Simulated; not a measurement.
## IrRu: equation of state with PBEsol

IrRu:

```
Ir Ru
1.0
     2.72491    0.00000    0.00000
    -1.36246    2.35984    0.00000
     0.00000    0.00000    4.33070
Ir Ru
1 1
Direct
  0.00000 0.00000 0.50000
  0.66667 0.33333 0.00000
```

The cell comes from a database or a generator and needn't be the stable form of this composition.

```json
{"Program": "unnamed code", "Task": "equation of state", "Functional": "PBEsol", "Potentials or basis": "all-electron LAPW, scalar-relativistic", "Basis error allowed": "0.0005 eV/atom", "k mesh": "11 × 11 × 6", "Occupations": "fermi-dirac, width 0.05 eV", "Spin": "no spin polarisation"}
```

* Equilibrium volume: 13.69 Å³/atom
* Bulk modulus at fixed shape and positions: 368 GPa
* Pressure derivative of the bulk modulus: 5.0

Energy against volume, from the lowest point:
| volume (Å³/atom) | energy (meV/atom) |
| --- | --- |
| 13.089 | 32.55 |
| 13.367 | 8.79 |
| 13.645 | 0.00 |
| 13.924 | 4.49 |
| 14.202 | 20.75 |
| 14.481 | 47.42 |
| 14.759 | 83.30 |

All runs of the series together: 7.6 min on 1 thread of Arm Neoverse V1, with other jobs on the host.

Caveat: the cell was scaled at fixed shape and fractional positions, which overstates the stiffness of a crystal with free parameters, most of all of layers and chains. The run has no spin-orbit coupling, so splittings on Ir are missing.
